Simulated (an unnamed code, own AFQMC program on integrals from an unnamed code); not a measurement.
# ZrGe (singlet): AFQMC on the coupled-cluster ladder at distance Zr1–Ge2 = 3.345 Å, def2-SVP, part 2 of 2

unnamed code, Gaussian basis, and an in-house AFQMC program on its integrals; all values are calculated; def2-SVP, frozen cores. Earlier steps stand in the parts before.

## 13. CCSDT(Q) on UHF

in.yaml reads:

```yaml
crystal:
  periodic: [false, false, false]
  atoms:
    - {symbol: Zr, position_ang: [0.000000, 0.000000, 0.000000]}
    - {symbol: Ge, position_ang: [0.000000, 0.000000, 3.345000]}
basis:
  gaussian: {orbitals: def2-SVP}
magnetization: {spin_polarized: true, initial_magnetization: 0}
correlation: {method: ccsdt_q, electrons: outside_noble_gas}
```

The run is started by

```sh
dft run in.yaml --threads 1 --pin off --events-out ev --progress --plain --max-ram 1382MiB
```

Standard output, cut to the lines that bear on the results:

```text
Functional definition: HF
  name "HF"
  cite "Fock, Z. Phys. 61, 126 (1930) doi:10.1007/BF01340294"
  parent pbe
[...]
1033 factors; integrals over basis functions are off by at most 1.7e-7 eV
[...]
mean field -57729.71508901 eV, -2121.5278989147 hartree, gradient 3.0e-8 eV, S^2 2.793896; 58 other end points of the search recorded, 0 dependent functions left out
determinant -57729.71508901 eV, -2121.5278989147 hartree, with singles and doubles -57732.34135881 eV, -2121.6244125499 hartree
determinant -57729.70368530 eV, -2121.5274798363 hartree, with singles and doubles -57732.34186519 eV, -2121.6244311587 hartree
determinant -57729.67879240 eV, -2121.5265650390 hartree, with singles and doubles -57732.36439174 eV, -2121.6252589943 hartree
determinant -57729.53364525 eV, -2121.5212309798 hartree, with singles and doubles -57732.24856793 eV, -2121.6210025477 hartree
[...]
determinant -57728.71149531 eV, -2121.4910175266 hartree, with singles and doubles -57731.85528702 eV, -2121.6065497408 hartree
determinant -57728.71033905 eV, -2121.4909750349 hartree, with singles and doubles -57731.86010488 eV, -2121.6067267941 hartree
determinant -57728.69198422 eV, -2121.4903005071 hartree, with singles and doubles -57731.84081096 eV, -2121.6060177555 hartree
18 core orbitals not correlated: weight in the atoms' cores, before any rotation towards them, 0.999 or more for the frozen orbitals, at most 0.000 for the correlated occupied ones
reference -57729.67879240 eV, -2121.5265650390 hartree; 4, 4 occupied and 41, 41 virtual orbitals, 1033 factors
second order -1.98466029 eV of doubles, -0.00000000 eV of singles
cycle   1  -2.38423151 eV  change   -4.0e-1 eV  update   8.5e-2
[...]
cycle  64  -2.96037068 eV  change   -2.2e-8 eV  update   5.5e-7
perturbative correction -0.03153638 eV, -0.0011589407 hartree
Total energy: -57732.67069946 eV, -2121.6365155956 hartree
```

It took 2.1 min on 1 thread of AMD EPYC 9R45 (Zen 5), shared host; peak memory 0.41 GiB.

From the report: ⟨S²⟩ of the determinant 2.758 (pure singlet: 0.00); correlation -2.9919 eV; T1 0.098; largest double amplitude 0.17. The determinant is far from a pure spin state, so its energy mixes those of several spin states (harmless only where they are near-degenerate, as at dissociation).

## 14. Phaseless AFQMC, CISD trial on UHF

It reads the integrals that the CCSD(T) run on this determinant wrote.

The run is started by

```sh
afqmc ham --method phaseless --trial cisd --walkers 60 --populations 1 --least-time 40 --time-step 0.005 --steps-per-block 50 --equilibration-blocks 40 --max-blocks 300 --target-error 0.00068 --factor-cut 1e-05 --start spin_pure --seed 7614 --release-times 0.24,0.6,1.2,2,3,4.2 --release-step 0.04 --release-every 4 --taylor-order 6
```

Standard output:

```text
orbitals 45  electrons 4 4  factors 360 of 643
reference energy -2121.52656467 Eh
CCSD correlation -0.09938759 Eh in 23 cycles, weight of the determinant in the CISD state 0.8159
energy of the start -2121.614000 Eh
 block  time / (1/Eh)  mean weight  energy / Eh
     1     0.250  1.0008  -2121.616893
     2     0.500  0.9999  -2121.619669
     3     0.750  0.9993  -2121.623252
     4     1.000  0.9995  -2121.624168
     5     1.250  0.9996  -2121.624479
     6     1.500  1.0005  -2121.624165
     7     1.750  0.9997  -2121.626888
     8     2.000  1.0003  -2121.629321
     9     2.250  1.0001  -2121.630144
    10     2.500  0.9998  -2121.629140
    11     2.750  0.9993  -2121.630335
    16     4.000  1.0007  -2121.633816
    21     5.250  0.9991  -2121.634881
    26     6.500  1.0003  -2121.630368
    31     7.750  1.0000  -2121.632970
    36     9.000  1.0020  -2121.634566
    41    10.250  0.9991  -2121.630063
    46    11.500  1.0009  -2121.628432
    51    12.750  1.0022  -2121.634400
    56    14.000  1.0004  -2121.636506
    61    15.250  0.9986  -2121.628827
    66    16.500  1.0003  -2121.625880
    71    17.750  1.0024  -2121.626642
    76    19.000  1.0003  -2121.627780
    81    20.250  0.9996  -2121.628633
    86    21.500  0.9983  -2121.637829
    91    22.750  0.9990  -2121.632109
    96    24.000  0.9985  -2121.629780
   101    25.250  1.0011  -2121.632691
   106    26.500  0.9988  -2121.631288
   111    27.750  0.9972  -2121.635053
   116    29.000  0.9840  -2121.624797
   121    30.250  0.9991  -2121.631762
   126    31.500  0.9991  -2121.624195
   131    32.750  1.0016  -2121.632712
   136    34.000  1.0023  -2121.637923
   141    35.250  1.0009  -2121.630031
   146    36.500  0.9978  -2121.629896
   151    37.750  1.0018  -2121.633236
   156    39.000  1.0006  -2121.630281
   161    40.250  0.9999  -2121.625583
   166    41.500  0.9990  -2121.626912
   171    42.750  0.9999  -2121.630175
   176    44.000  1.0003  -2121.635176
   181    45.250  1.0038  -2121.627608
   186    46.500  0.9994  -2121.627686
   191    47.750  0.9998  -2121.629354
   196    49.000  1.0012  -2121.633394
blocks merged  error / Eh  count
     1  0.000313  160
     2  0.000394  80
     4  0.000471  40
     8  0.000525  20
    16  0.000404  10
released: time / (1/Eh)  energy / Eh  error  mean overlap
  0.24  -2121.631415  0.000767  0.9945
  0.60  -2121.631729  0.000808  0.9950
  1.20  -2121.633042  0.000976  0.9975
  2.00  -2121.632732  0.001121  1.0168
  3.00  -2121.633745  0.002192  1.0056
  4.20  -2121.630800  0.004632  1.0156
energy -2121.630913 +/- 0.000525 Eh
```

Energy -57732.5183 ± 0.0143 eV. Caveats: constraint bias not in the error.

## 15. All levels side by side

On the RHF determinant, counted from CCSDT(Q) (a yardstick, not exact):

| level | energy (eV) | from CCSDT(Q) (meV) | statistical error (meV) |
| --- | --- | --- | --- |
| HF | -57725.4814 | +6605.7 |  |
| MP2 | -57730.6078 | +1479.3 |  |
| CCSD | -57731.2103 | +876.8 |  |
| CCSD(T) | -57731.9113 | +175.8 |  |
| CCSDT(Q) | -57732.0871 | 0.0 |  |
| Phaseless AFQMC, CISD trial, step 0.005, 60 walkers | -57731.5770 | +510.1 | 31.9 |

On the UHF determinant, counted from CCSDT(Q) (a yardstick, not exact):

| level | energy (eV) | from CCSDT(Q) (meV) | statistical error (meV) |
| --- | --- | --- | --- |
| HF | -57729.6788 | +2991.9 |  |
| MP2 | -57731.6634 | +1007.3 |  |
| CCSD | -57732.3833 | +287.4 |  |
| CCSD(T) | -57732.5284 | +142.3 |  |
| CCSDT(Q) | -57732.6707 | 0.0 |  |
| Phaseless AFQMC, CISD trial, step 0.005, 60 walkers | -57732.5183 | +152.4 | 14.3 |

The functionals' totals stand on their own zeros and serve differences with other points: PBE -57777.725 eV; r2SCAN -57786.303 eV; PBE0 -57778.393 eV; B3LYP -57787.616 eV; wB97M-V -57780.254 eV; B2PLYP -57770.023 eV.

## 16. Outcome

What follows sums up all 2 parts.

```
                                        quantity              value
                    CCSD(T) on RHF from CCSDT(Q)         +175.8 meV
Phaseless AFQMC, CISD trial on RHF from CCSDT(Q)  +510.1 ± 31.9 meV
                    CCSD(T) on UHF from CCSDT(Q)         +142.3 meV
Phaseless AFQMC, CISD trial on UHF from CCSDT(Q)  +152.4 ± 14.3 meV
```

**Reading.** On RHF the phaseless walk with the CISD trial lies +510.1 meV from CCSDT(Q), 16 times its error bar. On UHF the phaseless walk with the CISD trial lies +152.4 meV from CCSDT(Q), 11 times its error bar. Error bars are statistical and leave out the constraint, the time step and what remains of the start. Zr carries a core potential, and spin-orbit coupling is left out.
